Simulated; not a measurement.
**Se: biaxial against axial strain**

The task, for Se: map the energy over biaxial and axial strain.

Method: DFT PBE+D3(BJ), scalar-relativistic, plane waves, PAW.

**1. The system as given**

The structure is cubic, space group Pm-3m (No. 221). The conventional cell has a = 2.811 Å, b = 2.811 Å, c = 2.811 Å, α = 90.00°, β = 90.00°, γ = 90.00°. Se (site symmetry m-3m) has 6 Se at 2.81 Å as nearest neighbours.

As a file:

```
Se
1.0
     2.81056    0.00000    0.00000
     0.00000    2.81056    0.00000
     0.00000    0.00000    2.81056
Se
1
Direct
  0.00000 0.00000 0.00000
```

It goes back to an entry of the Materials Project, which need not be the stable form.

The cell is taken as given, not relaxed at this level.

**2. The reference cell**

Reference values: F = -5469.2978 eV; pressure -1.37 GPa; largest force 0.000 eV/Å; gap on the mesh none (metal). It was computed beforehand with the settings of the runs below.

**3. Setting up biaxial against axial strain**

The cell is strained by p along both x and y and by q along z, with fractional coordinates fixed.

**4. p = -0.050, q = -0.050**

Contents of input.yaml:

```yaml
crystal:
  lattice:
    - [2.670034869, 0.0, 0.0]
    - [0.0, 2.670034869, 0.0]
    - [0.0, 0.0, 2.670034869]
  atoms:
    - { symbol: Se, position: [0.0, 0.0, 0.0] }
basis:
  ecutwfc: 420
kpoints:
  mp_grid: { grid: [16, 16, 16] }
hamiltonian:
  xc: pbe
  dispersion: d3bj
scf:
  occupations: { method: gaussian, width: 0.15 }
output:
  forces: true
  stress: true
  eigenvalues: true
```

Launch:

```console
$ dft run input.yaml --threads 1 --pin off --max-ram 1228MiB --backend cpu --events-out ev --progress --plain --runs-dir out
```

What it wrote (excerpt; [...] marks lines left out):

```text
Warning: RAYON_NUM_THREADS=1 ignored (pool sized by the plan → 1); use --threads N
[...]
Pseudopotentials: kind: paw
Pseudopotential: Se, paw, valence charge 16, recommended cutoff 420 eV (normal), Se.paw
Functional definition: PBE
[...]
Crystal: 1 atoms, lattice volume = 19.035 Å³
Basis set: ecut = 420 eV, 365 PW (Γ), exchange–correlation on 36×36×36 points (8 copies of the dense FFT grid, shifted against one another)
Bands: 12, of which v1, the nominal top of the filled ones, is band 8 counted from 1 (7 counted from 0)
Symmetry: 48 space group operations
Space group: Pm-3m (ITA 221), of the structure as read, at distance tolerance 2.7e-5 Å
k-points: 165 of 4096
[...]
SCF iter   1: F=—  HF=-5469.191222 eV  |F-HF|=—  |Δ(HF+E_count)|=         —  Δρ=2.14e-3  dr2=8.61e-4  ethr=1.77e-3  ⟨swp⟩=5.2  Hψ=11689  notcnv=0
[...]
SCF iter   6: F=-5469.191181 eV  HF=-5469.191181 eV  |F-HF|=4.73e-8  |Δ(HF+E_count)|=   3.77e-8  Δρ=1.24e-5  dr2=3.24e-8  ethr=6.25e-10  ⟨swp⟩=5.4  Hψ=9279  notcnv=0
[...]
SCF converged after 6 iterations
Free energy (F): -5469.191181 eV
[...]
E sigma→0 (E₀):  -5469.189377 eV
Entropy (-TS):   -0.003609 eV (-3.609 meV/atom)
Fermi energy:    12.918647 eV
[...]
--- Forces (eV/Å), atoms counted from 1 ---
  atom   1  Se    -0.00000000    -0.00000000    -0.00000000
[...]
--- Stress (GPa, compression-positive) ---
       14.214212      -0.000000       0.000000
       -0.000000      14.214212       0.000000
        0.000000       0.000000      14.214212
  P = ⅓ Tr σ = 14.2142 GPa (142.142 kbar)
--- Band table (eV; the first three rows and the last of 165) ---
  k-point 0: bands = ["-35.9629", "-35.9629", "-35.9159", "-35.9159", "-35.9159", "-4.7644", "14.6326", "14.6326", "14.6326", "20.4493", "20.4493", "21.8424"]
[...]
```

Run time: 2.5 s. Hardware: 1 thread of an Arm CPU, shared host; peak memory 0.3 GiB.

**5. p = -0.050, q = 0.000**

Edit input.yaml of step 4 so:

```diff
@@ -4,3 +4,3 @@
     - [0.0, 2.670034869, 0.0]
-    - [0.0, 0.0, 2.670034869]
+    - [0.0, 0.0, 2.81056302]
   atoms:
```

Launch:

```console
$ dft run input.yaml --threads 1 --pin off --max-ram 1228MiB --backend cpu --events-out ev --progress --plain --runs-dir out
```

What it wrote (excerpt; [...] marks lines left out):

```text
[...]
SCF converged after 6 iterations
Free energy (F): -5469.245548 eV
[...]
E sigma→0 (E₀):  -5469.242964 eV
Entropy (-TS):   -0.005168 eV (-5.168 meV/atom)
Fermi energy:    11.946768 eV
[...]
--- Forces (eV/Å), atoms counted from 1 ---
  atom   1  Se     0.00000000     0.00000000     0.00000000
[...]
--- Stress (GPa, compression-positive) ---
       10.316253       0.000000       0.000000
        0.000000      10.316253       0.000000
        0.000000       0.000000       4.496692
  P = ⅓ Tr σ = 8.3764 GPa (83.764 kbar)
--- Band table (eV; the first three rows and the last of 405) ---
  k-point 0: bands = ["-36.8710", "-36.8282", "-36.8242", "-36.8028", "-36.8028", "-5.2547", "12.5557", "14.0480", "14.0480", "18.8343", "19.8622", "20.9598"]
[...]
```

Run time: 6.1 s. Hardware: 1 thread of an Arm CPU, shared host; peak memory 0.35 GiB.

**6. At p = -0.050, q = 0.050**

Edit input.yaml of step 5 so:

```diff
@@ -4,3 +4,3 @@
     - [0.0, 2.670034869, 0.0]
-    - [0.0, 0.0, 2.81056302]
+    - [0.0, 0.0, 2.951091171]
   atoms:
```

Launch:

```console
$ dft run input.yaml --threads 1 --pin off --max-ram 1228MiB --backend cpu --events-out ev --progress --plain --runs-dir out
```

What it wrote (excerpt; [...] marks lines left out):

```text
Warning: RAYON_NUM_THREADS=1 ignored (pool sized by the plan → 1); use --threads N
[...]
Pseudopotentials: kind: paw
Pseudopotential: Se, paw, valence charge 16, recommended cutoff 420 eV (normal), Se.paw
Functional definition: PBE
[...]
Crystal: 1 atoms, lattice volume = 21.039 Å³
Basis set: ecut = 420 eV, 397 PW (Γ), exchange–correlation on 36×36×40 points (8 copies of the dense FFT grid, shifted against one another)
Bands: 12, of which v1, the nominal top of the filled ones, is band 8 counted from 1 (7 counted from 0)
Symmetry: 16 space group operations
Space group: P4/mmm (ITA 123), of the structure as read, at distance tolerance 2.8e-5 Å
k-points: 405 of 4096
[...]
SCF iter   1: F=—  HF=-5469.262898 eV  |F-HF|=—  |Δ(HF+E_count)|=         —  Δρ=1.49e-3  dr2=4.70e-4  ethr=1.77e-3  ⟨swp⟩=5.1  Hψ=28694  notcnv=0
[...]
SCF iter   6: F=-5469.263031 eV  HF=-5469.263031 eV  |F-HF|=2.78e-10  |Δ(HF+E_count)|=   7.66e-8  Δρ=4.12e-6  dr2=2.44e-9  ethr=4.07e-10  ⟨swp⟩=3.1  Hψ=19894  notcnv=0
[...]
SCF converged after 6 iterations
Free energy (F): -5469.263031 eV
[...]
E sigma→0 (E₀):  -5469.260144 eV
Entropy (-TS):   -0.005774 eV (-5.774 meV/atom)
Fermi energy:    10.994845 eV
[...]
--- Forces (eV/Å), atoms counted from 1 ---
  atom   1  Se    -0.00000000     0.00000000     0.00000000
[...]
--- Stress (GPa, compression-positive) ---
        5.584017       0.000000       0.000000
        0.000000       5.584017       0.000000
        0.000000       0.000000       1.724572
  P = ⅓ Tr σ = 4.2975 GPa (42.975 kbar)
--- Band table (eV; the first three rows and the last of 405) ---
  k-point 0: bands = ["-37.7143", "-37.6676", "-37.6234", "-37.6155", "-37.6155", "-5.7612", "10.8029", "13.4591", "13.4591", "17.1900", "19.2876", "20.4494"]
[...]
```

It took 6.2 s on 1 thread of an Arm CPU, shared host; peak memory 0.36 GiB.

**7. Point p = 0.000, q = -0.050**

Edit input.yaml of step 6 so:

```diff
@@ -2,5 +2,5 @@
   lattice:
-    - [2.670034869, 0.0, 0.0]
-    - [0.0, 2.670034869, 0.0]
-    - [0.0, 0.0, 2.951091171]
+    - [2.81056302, 0.0, 0.0]
+    - [0.0, 2.81056302, 0.0]
+    - [0.0, 0.0, 2.670034869]
   atoms:
```

Launch:

```console
$ dft run input.yaml --threads 1 --pin off --max-ram 1228MiB --backend cpu --events-out ev --progress --plain --runs-dir out
```

What it wrote (excerpt; [...] marks lines left out):

```text
[...]
SCF converged after 6 iterations
Free energy (F): -5469.282267 eV
[...]
E sigma→0 (E₀):  -5469.279427 eV
Entropy (-TS):   -0.005680 eV (-5.680 meV/atom)
Fermi energy:    10.971126 eV
[...]
--- Forces (eV/Å), atoms counted from 1 ---
  atom   1  Se    -0.00000000    -0.00000000     0.00000000
[...]
--- Stress (GPa, compression-positive) ---
        1.446752       0.000000       0.000000
        0.000000       1.446752       0.000000
        0.000000       0.000000       6.700488
  P = ⅓ Tr σ = 3.1980 GPa (31.980 kbar)
--- Band table (eV; the first three rows and the last of 405) ---
  k-point 0: bands = ["-37.7182", "-37.6726", "-37.6710", "-37.6710", "-37.6478", "-5.7023", "12.0123", "12.0123", "13.5022", "18.2967", "18.3777", "19.9972"]
[...]
```

It took 6.2 s on 1 thread of an Arm CPU, shared host; peak memory 0.36 GiB.

**8. p = 0.000, q = 0.050**

Edit input.yaml of step 7 so:

```diff
@@ -4,3 +4,3 @@
     - [0.0, 2.81056302, 0.0]
-    - [0.0, 0.0, 2.670034869]
+    - [0.0, 0.0, 2.951091171]
   atoms:
```

Launch:

```console
$ dft run input.yaml --threads 1 --pin off --max-ram 1228MiB --backend cpu --events-out ev --progress --plain --runs-dir out
```

What it wrote (excerpt; [...] marks lines left out):

```text
Warning: RAYON_NUM_THREADS=1 ignored (pool sized by the plan → 1); use --threads N
[...]
Pseudopotentials: kind: paw
Pseudopotential: Se, paw, valence charge 16, recommended cutoff 420 eV (normal), Se.paw
Functional definition: PBE
[...]
Crystal: 1 atoms, lattice volume = 23.311 Å³
Basis set: ecut = 420 eV, 461 PW (Γ), exchange–correlation on 40×40×40 points (8 copies of the dense FFT grid, shifted against one another)
Bands: 12, of which v1, the nominal top of the filled ones, is band 8 counted from 1 (7 counted from 0)
Symmetry: 16 space group operations
Space group: P4/mmm (ITA 123), of the structure as read, at distance tolerance 2.9e-5 Å
k-points: 405 of 4096
[...]
SCF iter   1: F=—  HF=-5469.271203 eV  |F-HF|=—  |Δ(HF+E_count)|=         —  Δρ=1.45e-3  dr2=4.44e-4  ethr=1.77e-3  ⟨swp⟩=5.1  Hψ=28974  notcnv=0
[...]
SCF iter   6: F=-5469.271393 eV  HF=-5469.271393 eV  |F-HF|=2.80e-8  |Δ(HF+E_count)|=   1.17e-7  Δρ=1.45e-5  dr2=5.17e-8  ethr=6.25e-10  ⟨swp⟩=5.3  Hψ=22942  notcnv=0
[...]
SCF converged after 6 iterations
Free energy (F): -5469.271393 eV
[...]
E sigma→0 (E₀):  -5469.268408 eV
Entropy (-TS):   -0.005969 eV (-5.969 meV/atom)
Fermi energy:    9.232413 eV
[...]
--- Forces (eV/Å), atoms counted from 1 ---
  atom   1  Se     0.00000000     0.00000000     0.00000000
[...]
--- Stress (GPa, compression-positive) ---
       -3.448212       0.000000       0.000000
        0.000000      -3.448212       0.000000
        0.000000       0.000000      -5.779441
  P = ⅓ Tr σ = -4.2253 GPa (-42.253 kbar)
--- Band table (eV; the first three rows and the last of 405) ---
  k-point 0: bands = ["-39.2559", "-39.2314", "-39.2195", "-39.2099", "-39.2099", "-6.5331", "9.8258", "10.9984", "10.9984", "16.2493", "17.3743", "17.6139"]
[...]
```

Run time: 6.3 s. Hardware: 1 thread of an Arm CPU, shared host; peak memory 0.37 GiB.

**9. Point p = 0.050, q = -0.050**

Edit input.yaml of step 8 so:

```diff
@@ -2,5 +2,5 @@
   lattice:
-    - [2.81056302, 0.0, 0.0]
-    - [0.0, 2.81056302, 0.0]
-    - [0.0, 0.0, 2.951091171]
+    - [2.951091171, 0.0, 0.0]
+    - [0.0, 2.951091171, 0.0]
+    - [0.0, 0.0, 2.670034869]
   atoms:
```

Launch:

```console
$ dft run input.yaml --threads 1 --pin off --max-ram 1228MiB --backend cpu --events-out ev --progress --plain --runs-dir out
```

What it wrote (excerpt; [...] marks lines left out):

```text
[...]
SCF converged after 6 iterations
Free energy (F): -5469.243951 eV
[...]
E sigma→0 (E₀):  -5469.240679 eV
Entropy (-TS):   -0.006545 eV (-6.545 meV/atom)
Fermi energy:    9.249413 eV
[...]
--- Forces (eV/Å), atoms counted from 1 ---
  atom   1  Se    -0.00000000    -0.00000000     0.00000000
[...]
--- Stress (GPa, compression-positive) ---
       -6.085045       0.000000       0.000000
        0.000000      -6.085045       0.000000
        0.000000       0.000000       2.548663
  P = ⅓ Tr σ = -3.2071 GPa (-32.071 kbar)
--- Band table (eV; the first three rows and the last of 405) ---
  k-point 0: bands = ["-39.2551", "-39.2059", "-39.2059", "-39.1786", "-39.1659", "-6.5957", "9.7830", "9.7830", "12.4452", "15.8966", "16.5996", "18.9875"]
[...]
```

Wall time 6.3 s (1 thread of an Arm CPU, shared host); peak memory 0.37 GiB.

**10. At p = 0.050, q = 0.000**

Edit input.yaml of step 9 so:

```diff
@@ -4,3 +4,3 @@
     - [0.0, 2.951091171, 0.0]
-    - [0.0, 0.0, 2.670034869]
+    - [0.0, 0.0, 2.81056302]
   atoms:
```

Launch:

```console
$ dft run input.yaml --threads 1 --pin off --max-ram 1228MiB --backend cpu --events-out ev --progress --plain --runs-dir out
```

What it wrote (excerpt; [...] marks lines left out):

```text
[...]
SCF converged after 6 iterations
Free energy (F): -5469.231051 eV
[...]
E sigma→0 (E₀):  -5469.227925 eV
Entropy (-TS):   -0.006252 eV (-6.252 meV/atom)
Fermi energy:    8.426823 eV
[...]
--- Forces (eV/Å), atoms counted from 1 ---
  atom   1  Se    -0.00000000     0.00000000     0.00000000
[...]
--- Stress (GPa, compression-positive) ---
       -7.369172       0.000000       0.000000
        0.000000      -7.369172       0.000000
        0.000000       0.000000      -5.397964
  P = ⅓ Tr σ = -6.7121 GPa (-67.121 kbar)
--- Band table (eV; the first three rows and the last of 405) ---
  k-point 0: bands = ["-39.9626", "-39.9346", "-39.9346", "-39.9248", "-39.9123", "-6.9250", "9.3511", "9.3511", "10.5206", "15.5387", "16.1563", "17.0763"]
[...]
```

Wall time 6.8 s (1 thread of an Arm CPU, shared host); peak memory 0.37 GiB.

(Continued in part 2 of 2.)
